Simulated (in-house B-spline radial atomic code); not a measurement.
**Bi³⁹⁺: excited configurations**

Wanted: excitation energies of Bi³⁹⁺ as differences of total energies (ΔSCF).

Program: in-house B-spline radial atomic code version 1. Level of theory: Dirac-Hartree-Fock, average of configuration, Fermi nucleus, basis-set limit. These are calculated values, not measurements, unless marked.

### 1 Starting point

| Property | Result |
| --- | --- |
| element | bismuth (Z = 83) |
| charge | +39 |
| electrons | 44 |
| configuration | [Kr] 4d8 |
| Hamiltonian | Dirac-Coulomb |
| nucleus | Fermi, rms radius 5.521 fm |

Outer shells as boxes (Hund's rule):

[Kr] 4d8
```
[Kr] core
4d [↑↓][↑↓][↑↓][↑ ][↑ ]
```

The boxes draw the filling by Hund's rule, which heavy ions in jj coupling don't follow; these runs average over all states of the configuration.

Settings of the run:

```ini
Z = 83
electrons = 44.0
configuration = [Kr] 4d8
hamiltonian = dirac
method = hf
spin_polarised = False
nucleus = fermi
rms_radius = 5.5211
mass_number = 209
atomic_mass = 208.980398599
speed_of_light = 137.035999084
```

The reference is known from an earlier run: -20658.486450 hartree in all. Up to eight levels, counted from the top:

```csv
orbital,occupation,energy (eV),<r> (bohr)
3p3/2,4,-4882.74,0.1759
3d3/2,4,-4397.49,0.1529
3d5/2,6,-4285.13,0.1577
4s1/2,2,-2452.67,0.3517
4p1/2,2,-2316.01,0.3489
4p3/2,4,-2154.95,0.3734
4d3/2,3.2,-1940.02,0.3639
4d5/2,4.8,-1907.16,0.3710
```

### 2 [Kr] 4d7 8g1

Changes to the settings of step 1:

```diff
@@ -2,3 +2,3 @@
 electrons = 44.0
-configuration = [Kr] 4d8
+configuration = [Kr] 4d7 8g1
 hamiltonian = dirac
```

From the run's result record (rounded, not every field):

```text
{
  "status": "converged",
  "iterations": 8,
  "energy [hartree]": {"total": -20600.8491778, "kinetic": 24214.0871879, "nuclear": -49341.9764939, "coulomb": 4844.06033683, "exact_exchange": -317.020208639},
  "breit [hartree]": {"gaunt": 28.51125, "retardation": -2.996031, "frequency_dependence": -0.6029752},
  "qed [hartree]": {"self_energy": 22.03995, "uehling": -4.75088, "wichmann_kroll": 0.2223015},
  "recoil [hartree]": 0.03327067,
  "total_with_corrections [hartree]": -20558.3922928,
  "orbitals [hartree, bohr; first row names the columns]": [
    ["name", "occ", "eps", "<r>"],
    ["1s1/2", 2.0, -3413.4868, 0.015794],
    ["2s1/2", 2.0, -671.64224, 0.065748],
    ["2p1/2", 2.0, -646.70776, 0.053956],
    ["2p3/2", 4.0, -561.3586, 0.062952],
    ["3s1/2", 2.0, -212.35801, 0.16941],
    ["3p1/2", 2.0, -201.27451, 0.16011],
    ["3p3/2", 4.0, -181.55968, 0.17571],
    ["3d3/2", 4.0, -163.77635, 0.15273],
    ["3d5/2", 6.0, -159.63546, 0.15745],
    ["4s1/2", 2.0, -91.761216, 0.35036],
    ["4p1/2", 2.0, -86.717909, 0.34744],
    ["4p3/2", 4.0, -80.738602, 0.37163],
    ["4d3/2", 2.8, -72.946596, 0.3616],
    ["4d5/2", 4.2, -71.723457, 0.36867],
    ["8g7/2", 0.44444, -12.883787, 2.072],
    ["8g9/2", 0.55556, -12.872498, 2.0743]
  ],
  "sum_r [bohr^k]": {"-1": 594.5463, "1": 10.95663, "2": 7.704568},
  "energy_minus_base [hartree]": 57.6372725,
  "energy_minus_base_with_corrections [hartree]": 57.5944356
}
```

Wall time 0.94 s (1 thread, shared host).

energy_minus_base is the energy less that of the reference run.

### 3 Run with [Kr] 4d7 5f1

Changes to the settings of step 2:

```diff
@@ -2,3 +2,3 @@
 electrons = 44.0
-configuration = [Kr] 4d7 8g1
+configuration = [Kr] 4d7 5f1
 hamiltonian = dirac
```

Results of the run:

```text
{
  "status": "converged",
  "iterations": 8,
  "energy [hartree]": {"total": -20624.4082622, "kinetic": 24237.3685817, "nuclear": -49434.2275578, "coulomb": 4889.79321941, "exact_exchange": -317.342505547},
  "breit [hartree]": {"gaunt": 28.51729, "retardation": -2.997909, "frequency_dependence": -0.6028018},
  "qed [hartree]": {"self_energy": 22.03864, "uehling": -4.750686, "wichmann_kroll": 0.2222924},
  "recoil [hartree]": 0.0332691,
  "total_with_corrections [hartree]": -20581.9481643,
  "orbitals [hartree, bohr; first row names the columns]": [
    ["name", "occ", "eps", "<r>"],
    ["1s1/2", 2.0, -3412.3684, 0.015794],
    ["2s1/2", 2.0, -670.50503, 0.065747],
    ["2p1/2", 2.0, -645.57428, 0.053955],
    ["2p3/2", 4.0, -560.22227, 0.062951],
    ["3s1/2", 2.0, -211.25361, 0.16945],
    ["3p1/2", 2.0, -200.16641, 0.16015],
    ["3p3/2", 4.0, -180.46341, 0.17577],
    ["3d3/2", 4.0, -162.6672, 0.15278],
    ["3d5/2", 6.0, -158.52881, 0.15752],
    ["4s1/2", 2.0, -90.803462, 0.35075],
    ["4p1/2", 2.0, -85.758696, 0.34788],
    ["4p3/2", 4.0, -79.798336, 0.37218],
    ["4d3/2", 2.8, -71.99896, 0.3623],
    ["4d5/2", 4.2, -70.780983, 0.3694],
    ["5f5/2", 0.42857, -36.517409, 0.67173],
    ["5f7/2", 0.57143, -36.386984, 0.67478]
  ],
  "sum_r [bohr^k]": {"-1": 595.6578, "1": 9.566693, "2": 3.358989},
  "energy_minus_base [hartree]": 34.0781881,
  "energy_minus_base_with_corrections [hartree]": 34.0385641
}
```

Wall time 0.9 s (1 thread, shared host).

Radial density 4πr²n(r) and radial functions P(r) = rR(r):

```csv
r (bohr),4πr²n,4d5/2,5f7/2
0.00140,21.59,0.0001,0.0000
0.00207,36.05,0.0002,0.0000
0.00306,57.01,0.0006,0.0000
0.00453,83.47,0.0018,0.0000
0.00669,109.0,0.0053,0.0000
0.00990,122.4,0.0152,0.0002
0.0146,116.6,0.0421,0.0008
0.0216,108.5,0.1104,0.0031
0.0320,129.6,0.2657,0.0120
0.0473,156.5,0.5583,0.0425
0.0699,133.7,0.9598,0.1331
0.103,129.7,1.1796,0.3480
0.153,134.8,0.6360,0.7193
0.226,65.17,-0.7959,0.9813
0.334,61.47,-1.8627,0.5002
0.494,26.07,-1.3335,-0.8184
0.731,3.236,-0.3318,-1.4107
1.08,0.3427,-0.0206,-0.5857
1.60,0.002478,-0.0002,-0.0504
2.36,2.551e-07,0.0000,-0.0005
```

Clear maxima of the radial density (full grid of the record): 0.0099, 0.047, 0.13, 0.33 bohr.

### 4 [Ar] 3d10 4s2 4p5 4d8 6g1

Changes to the settings of step 3:

```diff
@@ -2,3 +2,3 @@
 electrons = 44.0
-configuration = [Kr] 4d7 5f1
+configuration = [Ar] 3d10 4s2 4p5 4d8 6g1
 hamiltonian = dirac
```

Results of the run:

```text
{
  "status": "converged",
  "iterations": 8,
  "energy [hartree]": {"total": -20600.4112526, "kinetic": 24206.2335909, "nuclear": -49355.4585289, "coulomb": 4864.5690597, "exact_exchange": -315.755374335},
  "breit [hartree]": {"gaunt": 28.44269, "retardation": -2.986419, "frequency_dependence": -0.5984405},
  "qed [hartree]": {"self_energy": 22.02823, "uehling": -4.749985, "wichmann_kroll": 0.2222474},
  "recoil [hartree]": 0.03328252,
  "total_with_corrections [hartree]": -20558.0196466,
  "orbitals [hartree, bohr; first row names the columns]": [
    ["name", "occ", "eps", "<r>"],
    ["1s1/2", 2.0, -3413.2251, 0.015794],
    ["2s1/2", 2.0, -671.14825, 0.065744],
    ["2p1/2", 2.0, -646.23567, 0.053955],
    ["2p3/2", 4.0, -560.86453, 0.062953],
    ["3s1/2", 2.0, -211.82711, 0.16943],
    ["3p1/2", 2.0, -200.72764, 0.16028],
    ["3p3/2", 4.0, -181.01774, 0.17595],
    ["3d3/2", 4.0, -163.26637, 0.15273],
    ["3d5/2", 6.0, -159.12631, 0.15746],
    ["4s1/2", 2.0, -91.119298, 0.35051],
    ["4p1/2", 1.6667, -86.271697, 0.34739],
    ["4p3/2", 3.3333, -80.306986, 0.37153],
    ["4d3/2", 3.2, -72.377802, 0.36188],
    ["4d5/2", 4.8, -71.157711, 0.36892],
    ["6g7/2", 0.44444, -23.050367, 1.0411],
    ["6g9/2", 0.55556, -23.025978, 1.0429]
  ],
  "sum_r [bohr^k]": {"-1": 594.7087, "1": 9.931084, "2": 4.071974},
  "energy_minus_base [hartree]": 58.0751978,
  "energy_minus_base_with_corrections [hartree]": 57.9670819
}
```

Run time: 0.88 s. Hardware: 1 thread, shared host.

### 5 [Ar] 3d9 4s2 4p6 4d8 6d1

Changes to the settings of step 4:

```diff
@@ -2,3 +2,3 @@
 electrons = 44.0
-configuration = [Ar] 3d10 4s2 4p5 4d8 6g1
+configuration = [Ar] 3d9 4s2 4p6 4d8 6d1
 hamiltonian = dirac
```

Results of the run:

```text
{
  "status": "converged",
  "iterations": 8,
  "energy [hartree]": {"total": -20526.7422556, "kinetic": 24142.0684787, "nuclear": -49148.1200462, "coulomb": 4790.65811392, "exact_exchange": -311.348802009},
  "breit [hartree]": {"gaunt": 28.37478, "retardation": -2.983462, "frequency_dependence": -0.6033586},
  "qed [hartree]": {"self_energy": 22.04978, "uehling": -4.752806, "wichmann_kroll": 0.2223916},
  "recoil [hartree]": 0.03326807,
  "total_with_corrections [hartree]": -20484.4016616,
  "orbitals [hartree, bohr; first row names the columns]": [
    ["name", "occ", "eps", "<r>"],
    ["1s1/2", 2.0, -3415.8862, 0.015794],
    ["2s1/2", 2.0, -673.96408, 0.065724],
    ["2p1/2", 2.0, -649.06167, 0.053935],
    ["2p3/2", 4.0, -563.67172, 0.062917],
    ["3s1/2", 2.0, -213.57297, 0.16892],
    ["3p1/2", 2.0, -202.53262, 0.15958],
    ["3p3/2", 4.0, -182.67059, 0.17509],
    ["3d3/2", 3.6, -165.33886, 0.15139],
    ["3d5/2", 5.4, -161.15578, 0.15603],
    ["4s1/2", 2.0, -91.926883, 0.34874],
    ["4p1/2", 2.0, -86.929537, 0.34558],
    ["4p3/2", 4.0, -80.871973, 0.36967],
    ["4d3/2", 3.2, -73.044045, 0.35977],
    ["4d5/2", 4.8, -71.799439, 0.36686],
    ["6d3/2", 0.4, -27.142393, 1.0395],
    ["6d5/2", 0.6, -26.88575, 1.05]
  ],
  "sum_r [bohr^k]": {"-1": 592.2107, "1": 10.09286, "2": 4.156377},
  "energy_minus_base [hartree]": 131.744195,
  "energy_minus_base_with_corrections [hartree]": 131.585067
}
```

Run time: 0.72 s. Hardware: 1 thread, shared host.

### 6 [Ar] 3d10 4s2 4p5 4d8 8f1

Changes to the settings of step 5:

```diff
@@ -2,3 +2,3 @@
 electrons = 44.0
-configuration = [Ar] 3d9 4s2 4p6 4d8 6d1
+configuration = [Ar] 3d10 4s2 4p5 4d8 8f1
 hamiltonian = dirac
```

Results of the run:

```text
{
  "status": "converged",
  "iterations": 8,
  "energy [hartree]": {"total": -20590.8852418, "kinetic": 24196.7612008, "nuclear": -49314.9717801, "coulomb": 4843.01588216, "exact_exchange": -315.690544704},
  "breit [hartree]": {"gaunt": 28.44516, "retardation": -2.986952, "frequency_dependence": -0.5984547},
  "qed [hartree]": {"self_energy": 22.0283, "uehling": -4.749995, "wichmann_kroll": 0.2222478},
  "recoil [hartree]": 0.03324228,
  "total_with_corrections [hartree]": -20548.4916887,
  "orbitals [hartree, bohr; first row names the columns]": [
    ["name", "occ", "eps", "<r>"],
    ["1s1/2", 2.0, -3413.7133, 0.015794],
    ["2s1/2", 2.0, -671.63832, 0.065744],
    ["2p1/2", 2.0, -646.72514, 0.053955],
    ["2p3/2", 4.0, -561.35457, 0.062953],
    ["3s1/2", 2.0, -212.33393, 0.16943],
    ["3p1/2", 2.0, -201.23292, 0.16029],
    ["3p3/2", 4.0, -181.52572, 0.17596],
    ["3d3/2", 4.0, -163.77026, 0.15274],
    ["3d5/2", 6.0, -159.63096, 0.15747],
    ["4s1/2", 2.0, -91.623904, 0.35041],
    ["4p1/2", 1.6667, -86.77566, 0.34728],
    ["4p3/2", 3.3333, -80.805826, 0.37138],
    ["4d3/2", 3.2, -72.876375, 0.3617],
    ["4d5/2", 4.8, -71.654914, 0.36873],
    ["8f5/2", 0.42857, -13.527216, 2.0687],
    ["8f7/2", 0.57143, -13.497228, 2.0738]
  ],
  "sum_r [bohr^k]": {"-1": 594.2209, "1": 10.95832, "2": 7.674322},
  "energy_minus_base [hartree]": 67.6012086,
  "energy_minus_base_with_corrections [hartree]": 67.4950397
}
```

Wall time 0.96 s (1 thread, shared host).

### 7 The excitation energies

| net move | configuration | energy above the reference (eV) | with Breit, QED, recoil (eV) | largest <r> (bohr) |
| --- | --- | --- | --- | --- |
| 4d → 5f | [Kr] 4d7 5f1 | 927.31 | 926.24 | 0.675 |
| 4d → 8g | [Kr] 4d7 8g1 | 1568.39 | 1567.22 | 2.07 |
| 4p → 6g | [Ar] 3d10 4s2 4p5 4d8 6g1 | 1580.31 | 1577.36 | 1.04 |
| 4p → 8f | [Ar] 3d10 4s2 4p5 4d8 8f1 | 1839.52 | 1836.63 | 2.07 |
| 3d → 6d | [Ar] 3d9 4s2 4p6 4d8 6d1 | 3584.94 | 3580.61 | 1.05 |

Quantum defects of the promoted electron, δ = n − ζ/√(−2ε) with ζ = 40 and ε its orbital energy in hartree:

| promotion | δ |
| --- | --- |
| 4d → 5f | 0.315 |
| 4d → 8g | 0.118 |
| 4p → 6g | 0.107 |
| 4p → 8f | 0.305 |
| 3d → 6d | 0.556 |

The energies run from 927.31 eV (4d → 5f) to 3584.94 eV (3d → 6d). Koopmans' estimate of the ionisation threshold is 1907.16 eV; 1 configuration exceeds it by over 2 % and could autoionise. Two partly filled shells share a symmetry and can mix in the average, which may lower the energy, for: 3d → 6d. These are averages over configurations, without correlation, not spectroscopic levels.
